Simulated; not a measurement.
# ZrS2: relaxation

Where does the structure settle? Runs: cell and atoms relaxed (PAW); cell relaxed at 2 GPa (PAW); cell relaxed at 4 GPa (PAW); cell relaxed at 7 GPa (PAW); cell relaxed at 10 GPa (PAW); cell relaxed at 15 GPa (PAW).

Program: an electronic-structure code. Level of theory: DFT PBEsol, frozen-core PAW, scalar-relativistic unless said. These are calculated values, not measurements.

7 further runs of the same task are left out: 1 that didn't finish, 6 set aside as unsound or not needed.

### Step 1. The system as given

The structure is trigonal, space group P-3m1 (No. 164). Conventional cell: a = 3.691 Å, b = 3.691 Å, c = 6.041 Å, α = 90.00°, β = 90.00°, γ = 120.00°. Zr (site symmetry -3m) has 6 S at 2.57 Å as nearest neighbours. Around S (site symmetry 3m) lie 3 Zr at 2.57 Å.

Structure file:

```
CELL_PARAMETERS angstrom
3.69138 0.00000 0.00000
-1.84569 3.19683 0.00000
0.00000 0.00000 6.04108
ATOMIC_POSITIONS crystal
Zr 0.00000 0.00000 0.00000
S 0.66667 0.33333 0.76209
S 0.33333 0.66667 0.23791
```

Cartesian axes are those of the input's lattice vectors. The structure goes back to a database entry.

### Step 2. Cell and atoms relaxed, PAW

Contents of input.yaml:

```yaml
crystal:
  lattice:
    - [3.69138254979, 0.0, 0.0]
    - [-1.8456912749, 3.19683106321, 0.0]
    - [0.0, 0.0, 6.04107701]
  atoms:
    - { symbol: Zr, position: [0.0, 0.0, 0.0] }
    - { symbol: S, position: [0.666666666667, 0.333333333333, 0.76209003] }
    - { symbol: S, position: [0.333333333333, 0.666666666667, 0.23790997] }
kpoints:
  mp_grid: { grid: [10, 10, 6] }
scf:
  occupations: { method: fermi_dirac, width: 0.1 }
hamiltonian:
  xc: pbesol
  pseudopotentials: { kind: paw }
relax:
  f_tol: 0.002
  max_steps: 80
  cell: {}
output:
  forces: true
  stress: true
```

On the command line:

```bash
$ dft run input.yaml --threads 1 --pin off --max-ram 3072MiB --backend cpu --events-out ev --progress --plain --runs-dir out
```

Standard output, cut to the lines that bear on the results:

```text
[...]
Pseudopotentials: kind: paw
Pseudopotential: Zr, paw, valence charge 12, recommended cutoff 420 eV (normal), Zr.paw
Pseudopotential: S, paw, valence charge 6, recommended cutoff 420 eV (normal), S.paw
Functional definition: PBEsol
[...]
Crystal: 3 atoms, lattice volume = 71.289 Å³
Basis set: ecut = 420 eV, 1389 PW (Γ), exchange–correlation on 50×50×90 points (8 copies of the dense FFT grid, shifted against one another)
Bands: 16, of which v1, the nominal top of the filled ones, is band 12 counted from 1 (11 counted from 0)
Symmetry: 12 space group operations
Space group: P-3m1 (ITA 164), of the structure as read, at distance tolerance 4.1e-5 Å
k-points: 72 of 600
[...]
SCF iter   1: F=—  HF=-5903.139445 eV  |F-HF|=—  |Δ(HF+E_count)|=         —  Δρ=5.25e-3  dr2=4.42e-2  ethr=1.77e-3  ⟨swp⟩=5.0  Hψ=6344  notcnv=0
[...]
relax step   1: F+E_penalty+E_count = -5903.13093525 eV  Δ(F+E_penalty+E_count) = +0.000e0 eV  max|allowed force component| = 1.497e-1 eV/Å  Δτ_max = 0.0000 Å  P = -2.532 GPa  Ω = 71.289 Å³  (6 SCF iters, dr2 threshold 1.00e-7 eV, accepted)
[...]
relax step   3: F+E_penalty+E_count = -5903.15486434 eV  Δ(F+E_penalty+E_count) = -1.535e-2 eV  max|allowed force component| = 7.962e-3 eV/Å  Δτ_max = 0.0227 Å  P = -0.177 GPa  Ω = 68.141 Å³  energy of the carried Pulay correction = +2.712e-4 eV  (6 SCF iters, dr2 threshold 3.00e-7 eV, accepted)
[...]
relax step   4: F+E_penalty+E_count = -5903.15545411 eV  Δ(F+E_penalty+E_count) = -5.898e-4 eV  max|allowed force component| = 1.053e-3 eV/Å  Δτ_max = 0.0084 Å  P = -0.070 GPa  Ω = 67.690 Å³  energy of the carried Pulay correction = +3.111e-4 eV  (5 SCF iters, dr2 threshold 2.38e-7 eV, accepted)
[...]
```

### Step 3. The output, continued: cell and atoms relaxed by PAW

The log, continued, cut to the lines that bear on the results:

```text
[...]
SCF iter   1: F=—  HF=-5903.156123 eV  |F-HF|=—  |Δ(HF+E_count)|=         —  Δρ=8.87e-4  dr2=1.21e-3  ethr=5.13e-6  ⟨swp⟩=2.3  Hψ=7811  notcnv=0
[...]
relax step   5: F+E_penalty+E_count = -5903.15583504 eV  Δ(F+E_penalty+E_count) = -3.809e-4 eV  max|allowed force component| = 1.692e-3 eV/Å  Δτ_max = 0.0155 Å  P = +0.035 GPa  Ω = 66.939 Å³  energy of the carried Pulay correction = +3.780e-4 eV  (6 SCF iters, dr2 threshold 7.50e-8 eV, accepted)
[...]
relax step   6: F+E_penalty+E_count = -5903.15584121 eV  Δ(F+E_penalty+E_count) = -6.164e-6 eV  max|allowed force component| = 1.635e-4 eV/Å  Δτ_max = 0.0023 Å  P = +0.002 GPa  Ω = 67.060 Å³  energy of the carried Pulay correction = +3.672e-4 eV  (5 SCF iters, dr2 threshold 6.82e-9 eV, accepted)
[...]
  atom   3  S      0.00000000    -0.00000000     0.00001803
[...]
--- Stress (GPa, compression-positive) ---
       -0.001488       0.000000      -0.000000
        0.000000      -0.001488       0.000000
       -0.000000       0.000000       0.001558
  P = ⅓ Tr σ = -0.0005 GPa (-0.005 kbar)
--- Relaxed structure (6 steps of the walk, 6 accepted, 1 SCFs on fresh bases) ---
  F+E_penalty+E_count = -5903.15553019 eV   max|allowed force component| = 1.803e-5 eV/Å   (the final SCF, on the basis selected at the relaxed cell)
  cell:  # Å, volume = 67.0595 Å³
    - [3.6273932695878317, 2.8367595770449786e-12, -1.26306641770066e-32]
    - [-1.8136966347963726, 3.141414720978339, 8.592118957390316e-33]
    - [-2.0670524918918338e-32, 4.3024622003178445e-33, 5.884921054129872]
  atoms:
    - { symbol: Zr, position: [2.5578565834514536e-34, -1.4078078274017299e-34, -3.8287289349349683e-19] }
    - { symbol: S, position: [0.6666666666666667, 0.3333333333333332, 0.7530723817621917] }
    - { symbol: S, position: [0.3333333333333333, 0.6666666666666666, 0.24692761823780807] }
```

Run time: 16 s. Hardware: 1 thread of Intel Xeon 6975P-C (Granite Rapids), shared host; peak memory 0.45 GiB.

The steps of the relaxation:

```
step  energy from step 1 (eV/cell)  largest force component (eV/Å)  pressure (GPa)  volume (Å³)
   1                        0.0000                          0.1497           -2.53        71.29
   2                       -0.0086                          0.0005            1.55        66.21
   3                       -0.0239                          0.0080           -0.18        68.14
   4                       -0.0245                          0.0011           -0.07        67.69
   5                       -0.0249                          0.0017            0.03        66.94
   6                       -0.0249                          0.0002            0.00        67.06
   7                       -0.0246                          0.0000            0.00        67.06
```

Step 1 is the start. Step 7 repeats the geometry before on a plane-wave basis chosen anew for that cell, so the energy can jump there without any move; the table keeps such jumps.

| input's cell | before | after | change |
| --- | --- | --- | --- |
| a (Å) | 3.691 | 3.627 | -1.7 % |
| b (Å) | 3.691 | 3.627 | -1.7 % |
| c (Å) | 6.041 | 5.885 | -2.6 % |
| volume (Å³/atom) | 23.76 | 22.35 | -5.9 % |

The largest move, 0.05 Å, apart from the change of the cell, is shared by several atoms, S2 among them.

### Step 4. Cell relaxed at 2 GPa, PAW

Contents of input.yaml:

```yaml
crystal:
  lattice:
    - [3.62739326959, 0.0, 0.0]
    - [-1.8136966348, 3.14141472098, 0.0]
    - [0.0, 0.0, 5.88492105413]
  atoms:
    - { symbol: Zr, position: [0.0, 0.0, 0.0] }
    - { symbol: S, position: [0.666666666667, 0.333333333333, 0.753072381762] }
    - { symbol: S, position: [0.333333333333, 0.666666666667, 0.246927618238] }
kpoints:
  mp_grid: { grid: [8, 8, 4] }
scf:
  occupations: { method: fixed }
hamiltonian:
  xc: pbesol
  pseudopotentials: { kind: paw }
relax:
  f_tol: 0.002
  max_steps: 80
  cell: { p_target: 2 }
output:
  forces: true
  stress: true
```

On the command line:

```bash
$ dft run input.yaml --threads 1 --pin off --max-ram 3072MiB --backend cpu --events-out ev --progress --plain --runs-dir out
```

Standard output, cut to the lines that bear on the results:

```text
[...]
[... 4 set-up lines as earlier in the session ...]
[...]
Crystal: 3 atoms, lattice volume = 67.060 Å³
Basis set: ecut = 420 eV, 1303 PW (Γ), exchange–correlation on 50×50×80 points (8 copies of the dense FFT grid, shifted against one another)
Bands: 16, of which v1, the nominal top of the filled ones, is band 12 counted from 1 (11 counted from 0)
[... 2 set-up lines as earlier in the session ...]
k-points: 35 of 256
[...]
SCF iter   1: F=—  HF=-5903.161769 eV  |F-HF|=—  |Δ(HF+E_count)|=         —  Δρ=5.37e-3  dr2=4.18e-2  ethr=1.77e-3  ⟨swp⟩=4.8  Hψ=2741  notcnv=0  defer=55
[...]
relax step   1: F+E_penalty+E_count = -5903.15354187 eV  Δ(F+E_penalty+E_count) = +0.000e0 eV  max|allowed force component| = 3.792e-3 eV/Å  Δτ_max = 0.0000 Å  P = +0.017 GPa  Ω = 67.060 Å³  (6 SCF iters, dr2 threshold 1.00e-7 eV, accepted)
[...]
relax step   4: F+E_penalty+E_count = -5903.13173565 eV  Δ(F+E_penalty+E_count) = +4.374e-3 eV  max|allowed force component| = 1.900e-2 eV/Å  Δτ_max = 0.0102 Å  P = +1.864 GPa  Ω = 62.790 Å³  energy of the carried Pulay correction = +4.132e-4 eV  (5 SCF iters, dr2 threshold 3.00e-7 eV, accepted)
[...]
relax step   5: F+E_penalty+E_count = -5903.12988293 eV  Δ(F+E_penalty+E_count) = +1.853e-3 eV  max|allowed force component| = 4.102e-2 eV/Å  Δτ_max = 0.0024 Å  P = +2.250 GPa  Ω = 62.648 Å³  energy of the carried Pulay correction = +4.275e-4 eV  (5 SCF iters, dr2 threshold 1.08e-7 eV, [...]
[...]
```

### Step 5. The output, continued: cell relaxed at 2 GPa

Output, continued, cut to the lines that bear on the results:

```text
[...]
SCF iter   1: F=—  HF=-5903.131161 eV  |F-HF|=—  |Δ(HF+E_count)|=         —  Δρ=1.64e-4  dr2=6.83e-5  ethr=2.71e-7  ⟨swp⟩=2.5  Hψ=2728  notcnv=0
[...]
relax step   6: F+E_penalty+E_count = -5903.13112146 eV  Δ(F+E_penalty+E_count) = +6.142e-4 eV  max|allowed force component| = 8.856e-4 eV/Å  Δτ_max = 0.0005 Å  P = +1.981 GPa  Ω = 62.737 Å³  energy of the carried Pulay correction = +4.186e-4 eV  (7 SCF iters, accepted)
[...]
relax step   8: F+E_penalty+E_count = -5903.13016700 eV  Δ(F+E_penalty+E_count) = +6.176e-4 eV  max|allowed force component| = 2.712e-4 eV/Å  Δτ_max = 0.0010 Å  P = +2.000 GPa  Ω = 62.686 Å³  energy of the carried Pulay correction = +5.051e-6 eV  (5 SCF iters, dr2 threshold 7.26e-9 eV, accepted)
[...]
  atom   3  S      0.00000000     0.00000000    -0.00026695
[...]
--- Stress (GPa, compression-positive) ---
        1.998832       0.000000      -0.000000
        0.000000       1.998832       0.000000
        0.000000       0.000000       2.001654
  P = ⅓ Tr σ = 1.9998 GPa (19.998 kbar)
--- Relaxed structure (7 steps of the walk, 6 accepted, 2 SCFs on fresh bases) ---
  F+E_penalty+E_count = -5903.13016354 eV   max|allowed force component| = 2.670e-4 eV/Å   (the final SCF, on the basis selected at the relaxed cell)
  cell:  # Å, volume = 62.6861 Å³
    - [3.592991672208902, 2.8593218154858936e-12, -8.139205841057553e-33]
    - [-1.7964958361069274, 3.11162206371741, 1.0621970464892909e-32]
    - [-1.3204684537389378e-32, 1.2274777175601393e-32, 5.60696847536891]
  atoms:
    - { symbol: Zr, position: [4.448416609766307e-35, -1.202738383849248e-34, 6.588873714519077e-83] }
    - { symbol: S, position: [0.6666666666666667, 0.3333333333333334, 0.7392726853176924] }
    - { symbol: S, position: [0.3333333333333334, 0.666666666666667, 0.2607273146823076] }
```

It took 8.6 s on 1 thread of Intel Xeon 6975P-C (Granite Rapids), shared host; peak memory 0.39 GiB.

The steps of the relaxation:

```
step  energy from step 1 (eV/cell)  largest force component (eV/Å)  pressure (GPa)  volume (Å³)
   1                        0.0000                          0.0038            0.02        67.06
   2                        0.0673                          0.1787            3.26        60.71
   3                        0.0174                          0.0220            1.74        63.25
   4                        0.0218                          0.0190            1.86        62.79
  5x                        0.0237                          0.0410            2.25        62.65
   6                        0.0224                          0.0009            1.98        62.74
   7                        0.0228                          0.0007            1.98        62.74
   8                        0.0234                          0.0003            2.00        62.69
   9                        0.0234                          0.0003            2.00        62.69
```

Step 1 is the start. Steps 7, 9 repeat the geometry before on a plane-wave basis chosen anew for that cell, so the energy can jump there without any move; the table keeps such jumps. 1 step was tried and not accepted (marked x).

| input's cell | before | after | change |
| --- | --- | --- | --- |
| a (Å) | 3.627 | 3.593 | -0.9 % |
| b (Å) | 3.627 | 3.593 | -0.9 % |
| c (Å) | 5.885 | 5.607 | -4.7 % |
| volume (Å³/atom) | 22.35 | 20.90 | -6.5 % |

The largest move, 0.08 Å, apart from the change of the cell, is shared by several atoms, S2 among them.

### Step 6. Cell relaxed at 4 GPa, PAW

Edit input.yaml of step 4 so:

```diff
@@ -19,3 +19,3 @@
   max_steps: 80
-  cell: { p_target: 2 }
+  cell: { p_target: 4 }
 output:
```

On the command line:

```bash
$ dft run input.yaml --threads 1 --pin off --max-ram 3072MiB --backend cpu --events-out ev --progress --plain --runs-dir out
```

Standard output, cut to the lines that bear on the results:

```text
[...]
[... 4 set-up lines as earlier in the session ...]
[...]
Crystal: 3 atoms, lattice volume = 67.060 Å³
Basis set: ecut = 420 eV, 1303 PW (Γ), exchange–correlation on 50×50×80 points (8 copies of the dense FFT grid, shifted against one another)
Bands: 16, of which v1, the nominal top of the filled ones, is band 12 counted from 1 (11 counted from 0)
[... 2 set-up lines as earlier in the session ...]
k-points: 35 of 256
[...]
SCF iter   1: F=—  HF=-5903.161769 eV  |F-HF|=—  |Δ(HF+E_count)|=         —  Δρ=5.37e-3  dr2=4.18e-2  ethr=1.77e-3  ⟨swp⟩=4.8  Hψ=2741  notcnv=0  defer=55
[...]
relax step   1: F+E_penalty+E_count = -5903.15354187 eV  Δ(F+E_penalty+E_count) = +0.000e0 eV  max|allowed force component| = 3.792e-3 eV/Å  Δτ_max = 0.0000 Å  P = +0.017 GPa  Ω = 67.060 Å³  (6 SCF iters, dr2 threshold 1.00e-7 eV, accepted)
[...]
relax step   3: F+E_penalty+E_count = -5903.07869644 eV  Δ(F+E_penalty+E_count) = -2.584e-2 eV  max|allowed force component| = 9.138e-2 eV/Å  Δτ_max = 0.0092 Å  P = +3.879 GPa  Ω = 59.998 Å³  energy of the carried Pulay correction = +6.985e-4 eV  (5 SCF iters, dr2 threshold 3.00e-7 eV, accepted)
[...]
relax step   4: F+E_penalty+E_count = -5903.09126867 eV  Δ(F+E_penalty+E_count) = -1.257e-2 eV  max|allowed force component| = 6.428e-4 eV/Å  Δτ_max = 0.0149 Å  P = +3.813 GPa  Ω = 60.471 Å³  energy of the carried Pulay correction = +6.493e-4 eV  (5 SCF iters, dr2 threshold 3.00e-7 eV, accepted)
[...]
```

### Step 7. The output, continued: cell relaxed at 4 GPa

Output, continued, cut to the lines that bear on the results:

```text
SCF iter   1: F=—  HF=-5903.085751 eV  |F-HF|=—  |Δ(HF+E_count)|=         —  Δρ=3.51e-4  dr2=2.58e-4  ethr=1.09e-6  ⟨swp⟩=2.0  Hψ=2905  notcnv=0  defer=35
[...]
relax step   5: F+E_penalty+E_count = -5903.08569760 eV  Δ(F+E_penalty+E_count) = +5.571e-3 eV  max|allowed force component| = 2.858e-3 eV/Å  Δτ_max = 0.0040 Å  P = +4.025 GPa  Ω = 60.241 Å³  energy of the carried Pulay correction = +6.732e-4 eV  (5 SCF iters, dr2 threshold 1.58e-7 eV, accepted)
[...]
relax step   6: F+E_penalty+E_count = -5903.08613694 eV  Δ(F+E_penalty+E_count) = -4.393e-4 eV  max|allowed force component| = 5.633e-5 eV/Å  Δτ_max = 0.0002 Å  P = +4.001 GPa  Ω = 60.258 Å³  energy of the carried Pulay correction = +6.714e-4 eV  (4 SCF iters, dr2 threshold 6.55e-9 eV, accepted)
[...]
  atom   3  S      0.00000000    -0.00000000     0.00037947
[...]
--- Stress (GPa, compression-positive) ---
        3.996487      -0.000000      -0.000000
       -0.000000       3.996487       0.000000
       -0.000000       0.000000       3.995335
  P = ⅓ Tr σ = 3.9961 GPa (39.961 kbar)
--- Relaxed structure (6 steps of the walk, 6 accepted, 1 SCFs on fresh bases) ---
  F+E_penalty+E_count = -5903.08564152 eV   max|allowed force component| = 3.795e-4 eV/Å   (the final SCF, on the basis selected at the relaxed cell)
  cell:  # Å, volume = 60.2583 Å³
    - [3.5625803389404944, 2.83512275896038e-12, -1.4673497854305044e-32]
    - [-1.7812901694727028, 3.0852850765440265, 1.4683342840534315e-32]
    - [-2.38056284617724e-32, 1.376262895446217e-32, 5.482227177033024]
  atoms:
    - { symbol: Zr, position: [1.0047311274561649e-34, -9.23262650563e-47, 1.572129592469227e-18] }
    - { symbol: S, position: [0.6666666666666667, 0.33333333333333337, 0.7320253582680455] }
    - { symbol: S, position: [0.3333333333333334, 0.6666666666666667, 0.2679746417319543] }
```

It took 7.2 s on 1 thread of Intel Xeon 6975P-C (Granite Rapids), shared host; peak memory 0.4 GiB.

Relaxation path:

```
step  energy from step 1 (eV/cell)  largest force component (eV/Å)  pressure (GPa)  volume (Å³)
   1                        0.0000                          0.0038            0.02        67.06
   2                        0.1007                          0.0329            5.18        59.69
   3                        0.0748                          0.0914            3.88        60.00
   4                        0.0623                          0.0006            3.81        60.47
   5                        0.0678                          0.0029            4.03        60.24
   6                        0.0674                          0.0001            4.00        60.26
   7                        0.0679                          0.0004            4.00        60.26
```

Step 1 is the start. Step 7 repeats the geometry before on a plane-wave basis chosen anew for that cell, so the energy can jump there without any move; the table keeps such jumps.

| input's cell | before | after | change |
| --- | --- | --- | --- |
| a (Å) | 3.627 | 3.563 | -1.8 % |
| b (Å) | 3.627 | 3.563 | -1.8 % |
| c (Å) | 5.885 | 5.482 | -6.8 % |
| volume (Å³/atom) | 22.35 | 20.09 | -10.1 % |

The largest move, 0.12 Å, apart from the change of the cell, is shared by several atoms, S2 among them.

### Step 8. Cell relaxed at 7 GPa, PAW

Edit input.yaml of step 6 so:

```diff
@@ -19,3 +19,3 @@
   max_steps: 80
-  cell: { p_target: 4 }
+  cell: { p_target: 7 }
 output:
@@ -23 +23,5 @@
   stress: true
+  write_density: true
+  write_potential: true
+  elf: true
+  volumetric_format: npy
```

On the command line:

```bash
$ dft run input.yaml --threads 1 --pin off --max-ram 3072MiB --backend cpu --events-out ev --progress --plain --runs-dir out
```

Standard output, cut to the lines that bear on the results:

```text
[...]
[... 4 set-up lines as earlier in the session ...]
[...]
Crystal: 3 atoms, lattice volume = 67.060 Å³
Basis set: ecut = 420 eV, 1303 PW (Γ), exchange–correlation on 50×50×80 points (8 copies of the dense FFT grid, shifted against one another)
Bands: 16, of which v1, the nominal top of the filled ones, is band 12 counted from 1 (11 counted from 0)
[... 2 set-up lines as earlier in the session ...]
k-points: 35 of 256
[...]
SCF iter   1: F=—  HF=-5903.161769 eV  |F-HF|=—  |Δ(HF+E_count)|=         —  Δρ=5.37e-3  dr2=4.18e-2  ethr=1.77e-3  ⟨swp⟩=4.8  Hψ=2741  notcnv=0  defer=55
[...]
relax step   1: F+E_penalty+E_count = -5903.15354187 eV  Δ(F+E_penalty+E_count) = +0.000e0 eV  max|allowed force component| = 3.792e-3 eV/Å  Δτ_max = 0.0000 Å  P = +0.017 GPa  Ω = 67.060 Å³  (6 SCF iters, dr2 threshold 1.00e-7 eV, accepted)
[...]
relax step   4: F+E_penalty+E_count = -5903.01063479 eV  Δ(F+E_penalty+E_count) = -6.657e-2 eV  max|allowed force component| = 5.516e-3 eV/Å  Δτ_max = 0.0339 Å  P = +6.623 GPa  Ω = 57.948 Å³  energy of the carried Pulay correction = +9.161e-4 eV  (6 SCF iters, dr2 threshold 3.00e-7 eV, accepted)
[...]
relax step   5: F+E_penalty+E_count = -5902.99409172 eV  Δ(F+E_penalty+E_count) = +1.654e-2 eV  max|allowed force component| = 1.104e-1 eV/Å  Δτ_max = 0.0015 Å  P = +7.576 GPa  Ω = 57.580 Å³  energy of the carried Pulay correction = +9.559e-4 eV  (5 SCF iters, dr2 threshold 3.00e-7 eV, [...]
[...]
```

(Continued in part 2 of 2.)
